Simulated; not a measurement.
# CH₅BCl₃N: single points with varied inputs, part 2 of 2

Gaussian basis; the settings change from run to run. Earlier steps stand in the parts before.

**7. revPBE0/6-31++G****

Set apart from the defaults: a grid of angular degree 47, D3(BJ) dispersion.

Input file in.yaml:

```yaml
crystal:
  periodic: [false, false, false]
  atoms:
    - {symbol: C, position_ang: [0.133876, -1.081922, 0.824139]}
    - {symbol: N, position_ang: [0.548424, -0.125419, -0.220774]}
    - {symbol: B, position_ang: [-0.486241, 1.056710, -0.591287]}
    - {symbol: Cl, position_ang: [-2.008442, 0.249700, -1.199378]}
    - {symbol: Cl, position_ang: [0.384946, 2.001252, -1.900760]}
    - {symbol: Cl, position_ang: [-0.735064, 2.032134, 0.933502]}
    - {symbol: H, position_ang: [0.914460, -1.825403, 0.982081]}
    - {symbol: H, position_ang: [-0.787400, -1.561476, 0.501922]}
    - {symbol: H, position_ang: [-0.052523, -0.526829, 1.740490]}
    - {symbol: H, position_ang: [1.415903, 0.337787, 0.045393]}
    - {symbol: H, position_ang: [0.737562, -0.613633, -1.094726]}
basis:
  gaussian: {orbitals: "6-31++G**", final_grid: {core_spheres: 20, valence_spheres: 16, degree: 47}}
hamiltonian: {xc: {name: revPBE0}, dispersion: d3bj}
output: {forces: true}
```

Run with:

```bash
> dft run in.yaml --threads 4 --pin off --events-out ev --progress --plain --max-ram 11315MiB
```

The program printed (excerpt; [...] marks lines left out):

```text
Functional definition: revPBE0
  name "revPBE0"
  cite "Zhang & Yang, Phys. Rev. Lett. 80, 890 (1998) doi:10.1103/PhysRevLett.80.890"
  cite "Adamo & Barone, J. Chem. Phys. 110, 6158 (1999) doi:10.1063/1.478522"
  cite "Perdew, Burke & Ernzerhof, Phys. Rev. Lett. 77, 3865 (1996) doi:10.1103/PhysRevLett.77.3865"
[...]
1384 factors; integrals over basis functions are off by at most 7.7e-4 eV
[...]
mean field -40848.81363973 eV, -1501.1662129399 hartree, gradient 2.6e-5 eV, S^2 0.000000; 0 other end points of the search recorded, 0 dependent functions left out
[...]
reference -40848.81372930 eV, -1501.1662162314 hartree; 37, 37 occupied and 119, 119 virtual orbitals, 1384 factors
Total energy: -40849.58207618 eV, -1501.1944524583 hartree
Atom 0 at     0.133876    -1.081922     0.824139 Å, force    -0.040136    -0.142640     0.143191 eV/Å
Atom 1 at     0.548424    -0.125419    -0.220774 Å, force     0.048360     0.076114    -0.092193 eV/Å
Atom 2 at    -0.486241     1.056710    -0.591287 Å, force    -0.063351     0.069889    -0.020753 eV/Å
Atom 3 at    -2.008442     0.249700    -1.199378 Å, force    -0.143254    -0.088673    -0.058101 eV/Å
Atom 4 at     0.384946     2.001252    -1.900760 Å, force     0.102175     0.093596    -0.138908 eV/Å
Atom 5 at    -0.735064     2.032134     0.933502 Å, force    -0.017033     0.088358     0.153808 eV/Å
Atom 6 at     0.914460    -1.825403     0.982081 Å, force     0.053263    -0.046267     0.006889 eV/Å
Atom 7 at    -0.787400    -1.561476     0.501922 Å, force    -0.049461    -0.032570    -0.015691 eV/Å
Atom 8 at    -0.052523    -0.526829     1.740490 Å, force    -0.007350     0.026251     0.054871 eV/Å
Atom 9 at     1.415903     0.337787     0.045393 Å, force     0.076935     0.003863     0.014376 eV/Å
Atom 10 at     0.737562    -0.613633    -1.094726 Å, force     0.039852    -0.047920    -0.047487 eV/Å
Dipole moment:     0.820511    -1.065852     0.400868 e Å
```

Wall time 3.8 s (4 threads of Arm Neoverse V2, shared host); peak memory 0.47 GiB.

Largest force 0.206 eV/Å, dipole 6.74 D.

**8. B97M-V/6-31G**

Options: atoms shaken by 0.03 Å.

Input file in.yaml:

```yaml
crystal:
  periodic: [false, false, false]
  atoms:
    - {symbol: C, position_ang: [0.137399, -1.124877, 0.881685]}
    - {symbol: N, position_ang: [0.526860, -0.083236, -0.181309]}
    - {symbol: B, position_ang: [-0.473103, 1.034645, -0.614008]}
    - {symbol: Cl, position_ang: [-2.017801, 0.245021, -1.182244]}
    - {symbol: Cl, position_ang: [0.386916, 1.981628, -1.907233]}
    - {symbol: Cl, position_ang: [-0.664305, 2.035689, 0.880021]}
    - {symbol: H, position_ang: [0.920201, -1.826487, 0.949105]}
    - {symbol: H, position_ang: [-0.800052, -1.630918, 0.473641]}
    - {symbol: H, position_ang: [-0.030528, -0.500520, 1.740865]}
    - {symbol: H, position_ang: [1.418050, 0.352263, 0.022333]}
    - {symbol: H, position_ang: [0.770477, -0.596591, -1.108702]}
basis:
  gaussian: {orbitals: 6-31G}
hamiltonian: {xc: {name: B97M-V}}
output: {forces: true}
```

Same command.

The program printed (excerpt; [...] marks lines left out):

```text
Functional definition: B97M-V
  name "B97M-V"
  cite "Mardirossian & Head-Gordon, J. Chem. Phys. 142, 074111 (2015) doi:10.1063/1.4907719"
  cite "Becke, J. Chem. Phys. 107, 8554 (1997) doi:10.1063/1.475007"
  cite "Vydrov & Van Voorhis, J. Chem. Phys. 133, 244103 (2010) doi:10.1063/1.3521275"
  # Of w^i u^j: cxij and so on, Table III.
[...]
  gx(w, u) = cx00 + cx01*u + cx02*u^2 + (cx10 + cx11*u)*w
  gss(w, u) = css00 + css02*u^2 + css10*w + (css32*w^3 + css42*w^4)*u^2
  gos(w, u) = cos00 + cos01*u + cos03*u^3 + cos10*w + cos32*w^3*u^2
[...]
      + integral(e_c_pw_mod_opposite_spin*gos(b97_w_opposite, b97_u_opposite)) + vv10(b, c)
965 factors; integrals over basis functions are off by at most 1.9e-4 eV
[...]
mean field -40843.58605846 eV, -1500.9741028714 hartree, gradient 5.9e-6 eV, S^2 0.000000; 0 other end points of the search recorded, 0 dependent functions left out
[...]
Atom 1 at     0.526860    -0.083236    -0.181309 Å, force     1.341615    -2.826120    -2.764473 eV/Å
Atom 2 at    -0.473103     1.034645    -0.614008 Å, force    -0.352395     0.047809     0.375456 eV/Å
Atom 3 at    -2.017801     0.245021    -1.182244 Å, force    -0.725550    -0.494492    -0.334482 eV/Å
Atom 4 at     0.386916     1.981628    -1.907233 Å, force     0.669562     0.487417    -1.149198 eV/Å
Atom 5 at    -0.664305     2.035689     0.880021 Å, force    -0.449296     0.989741     1.493598 eV/Å
Atom 6 at     0.920201    -1.826487     0.949105 Å, force     0.950971    -0.740353     0.434268 eV/Å
Atom 7 at    -0.800052    -1.630918     0.473641 Å, force     1.214039     0.856527     0.926525 eV/Å
Atom 8 at    -0.030528    -0.500520     1.740865 Å, force    -0.270127    -0.442615     0.666975 eV/Å
Atom 9 at     1.418050     0.352263     0.022333 Å, force     0.231544     0.349495     0.674966 eV/Å
Atom 10 at     0.770477    -0.596591    -1.108702 Å, force    -0.693755     0.670366     1.730795 eV/Å
Dipole moment:     0.919881    -1.191675     0.420483 e Å
```

It took 3.7 s on 4 threads of Arm Neoverse V2, shared host.

Largest force 4.175 eV/Å, dipole 7.51 D.

**9. RPA/ANO-RCC-VTZP**

Options: charge -1, multiplicity 2, restricted open-shell orbitals, high accuracy.

Input file in.yaml:

```yaml
crystal:
  periodic: [false, false, false]
  atoms:
    - {symbol: C, position_ang: [0.133876, -1.081922, 0.824139]}
    - {symbol: N, position_ang: [0.548424, -0.125419, -0.220774]}
    - {symbol: B, position_ang: [-0.486241, 1.056710, -0.591287]}
    - {symbol: Cl, position_ang: [-2.008442, 0.249700, -1.199378]}
    - {symbol: Cl, position_ang: [0.384946, 2.001252, -1.900760]}
    - {symbol: Cl, position_ang: [-0.735064, 2.032134, 0.933502]}
    - {symbol: H, position_ang: [0.914460, -1.825403, 0.982081]}
    - {symbol: H, position_ang: [-0.787400, -1.561476, 0.501922]}
    - {symbol: H, position_ang: [-0.052523, -0.526829, 1.740490]}
    - {symbol: H, position_ang: [1.415903, 0.337787, 0.045393]}
    - {symbol: H, position_ang: [0.737562, -0.613633, -1.094726]}
basis:
  gaussian: {orbitals: ANO-RCC-VTZP}
total_charge: -1
magnetization: {spin_polarized: false, initial_magnetization: 1}
hamiltonian: {xc: {name: r2SCAN}}
correlation: {method: rpa}
accuracy: high
```

Same command.

The program printed (excerpt; [...] marks lines left out):

```text
Functional definition: r2SCAN
  name "r2SCAN"
  cite "Furness, Kaplan, Ning, Perdew & Sun, J. Phys. Chem. Lett. 11, 8208 (2020) doi:10.1021/acs.jpclett.0c02405"
  cite "Furness, Kaplan, Ning, Perdew & Sun, J. Phys. Chem. Lett. 11, 9248 (2020) doi:10.1021/acs.jpclett.0c03077"
  parent r2scan
[...]
4979 factors; integrals over basis functions are off by at most 3.6e-9 eV
[...]
mean field -40973.07947113 eV, -1505.7328980133 hartree, gradient 1.3e-8 eV, S^2 0.750000; 9 other end points of the search recorded, 0 dependent functions left out
[...]
18 core orbitals not correlated: weight in the atoms' cores, before any rotation towards them, 1.000 or more for the frozen orbitals, at most 0.000 for the correlated occupied ones
reference -40896.07252265 eV, -1502.9029448540 hartree; 20, 19 occupied and 224, 225 virtual orbitals, 4979 factors
Total energy: -40942.90712997 eV, -1504.6240849273 hartree
Relativity: scalar
```

It took 3.8 min on 4 threads of Arm Neoverse V2, shared host; peak memory 3.7 GiB.

**10. wB97X/def2-mTZVPP**

Options: high accuracy.

in.yaml: that of step 9 with these lines changed.

```diff
@@ -15,7 +15,5 @@
 basis:
-  gaussian: {orbitals: ANO-RCC-VTZP}
-total_charge: -1
-magnetization: {spin_polarized: false, initial_magnetization: 1}
-hamiltonian: {xc: {name: r2SCAN}}
-correlation: {method: rpa}
+  gaussian: {orbitals: def2-mTZVPP}
+hamiltonian: {xc: {name: wB97X}}
 accuracy: high
+output: {forces: true}
```

The command is unchanged.

The program printed (excerpt; [...] marks lines left out):

```text
Functional definition: wB97X
  name "wB97X"
  cite "Chai & Head-Gordon, J. Chem. Phys. 128, 084106 (2008) doi:10.1063/1.2834918"
  cite "Becke, J. Chem. Phys. 107, 8554 (1997) doi:10.1063/1.475007"
[...]
  # The coefficients of nought are those of the uniform gas.
[...]
      + exact_x_lr(omega)
[...]
      + integral(e_c_pw_opposite_spin*poly(b97_u_opposite, 1, cos1, cos2, cos3, cos4))
3439 factors; integrals over basis functions are off by at most 1.0e-8 eV
515 factors; integrals over basis functions are off by at most 2.0e-9 eV
[...]
mean field -40858.27180799 eV, -1501.5137942122 hartree, gradient 4.8e-8 eV, S^2 0.000000; 0 other end points of the search recorded, 0 dependent functions left out
[...]
reference -40858.27180493 eV, -1501.5137940998 hartree; 37, 37 occupied and 131, 131 virtual orbitals, 3439 factors
Total energy: -40858.27180493 eV, -1501.5137940998 hartree
[...]
Atom 1 at     0.548424    -0.125419    -0.220774 Å, force     0.050704     0.065110    -0.084517 eV/Å
Atom 2 at    -0.486241     1.056710    -0.591287 Å, force     0.026895    -0.025038     0.004807 eV/Å
Atom 3 at    -2.008442     0.249700    -1.199378 Å, force    -0.127019    -0.055061    -0.051008 eV/Å
Atom 4 at     0.384946     2.001252    -1.900760 Å, force     0.061348     0.083890    -0.106471 eV/Å
Atom 5 at    -0.735064     2.032134     0.933502 Å, force    -0.026811     0.085378     0.117156 eV/Å
Atom 6 at     0.914460    -1.825403     0.982081 Å, force     0.006560     0.003005    -0.006545 eV/Å
Atom 7 at    -0.787400    -1.561476     0.501922 Å, force    -0.015891    -0.020974    -0.002709 eV/Å
Atom 8 at    -0.052523    -0.526829     1.740490 Å, force     0.001525     0.003119     0.026391 eV/Å
Atom 9 at     1.415903     0.337787     0.045393 Å, force     0.030175    -0.012330     0.002108 eV/Å
Atom 10 at     0.737562    -0.613633    -1.094726 Å, force     0.024257    -0.020388    -0.007473 eV/Å
Dipole moment:     0.796836    -1.039033     0.392594 e Å
```

It took 24 s on 4 threads of Arm Neoverse V2, shared host; peak memory 1.4 GiB.

Largest force 0.155 eV/Å, dipole 6.57 D.

**11. All runs side by side**

| level | charge | multiplicity | geometry | functions | energy (eV) | time |
| --- | --- | --- | --- | --- | --- | --- |
| SPW92/def2-SVPD | 0 | 1 | shaken | 181 | -40795.127 | 6.5 s |
| r2SCAN50/def2-mTZVPP | 0 | 1 | relaxed | 168 | -40853.948 | 2.5 s |
| CAM-B3LYP/def2-mTZVP | 0 | 3 | shaken, point charge | 138 | -40849.968 | 4.7 s |
| CAM-B3LYP/pcseg-2 | 0 | 3 | relaxed | 262 | -40852.391 | 80 s |
| r2SCAN50/cc-pVTZ-DK | 0 | 1 | relaxed | 262 | -40971.692 | 32 s |
| revPBE0/6-31++G** | 0 | 1 | relaxed | 156 | -40849.582 | 3.8 s |
| B97M-V/6-31G | 0 | 1 | shaken | 76 | -40843.586 | 3.7 s |
| RPA/ANO-RCC-VTZP | -1 | 2 | relaxed | 262 | -40942.907 | 3.8 min |
| wB97X/def2-mTZVPP | 0 | 1 | relaxed | 168 | -40858.272 | 24 s |

**12. Results**

The summary covers parts 1 to 2.

| quantity | value |
| --- | --- |
| runs | 9 |
| quickest | r2SCAN50/def2-mTZVPP, 2.5 s |
| slowest | RPA/ANO-RCC-VTZP, 3.8 min |
| spread of total energies, same state and geometry | 122.1 eV |
| dipole, same state and geometry | 6.57 to 6.74 D |

**Reading.** RPA/ANO-RCC-VTZP took 91 times as long as r2SCAN50/def2-mTZVPP. The jobs differ in tasks and options as well as level. The totals spread over 122 eV; they can't be compared across methods or bases. Some of these runs are scalar-relativistic and others not, which shifts the totals of all-electron atoms past neon by several eV an atom and more; core potentials, where a basis has them, take the core out of the total altogether. At the PBE0-D4/def2-TZVP geometry and in the same state, the sound runs without point charges leave forces up to 0.49 eV/Å (r2SCAN50/cc-pVTZ-DK), against 5.2 eV/Å where the atoms were moved. At that geometry and state the dipole changes by 3 % between the lowest and highest value.
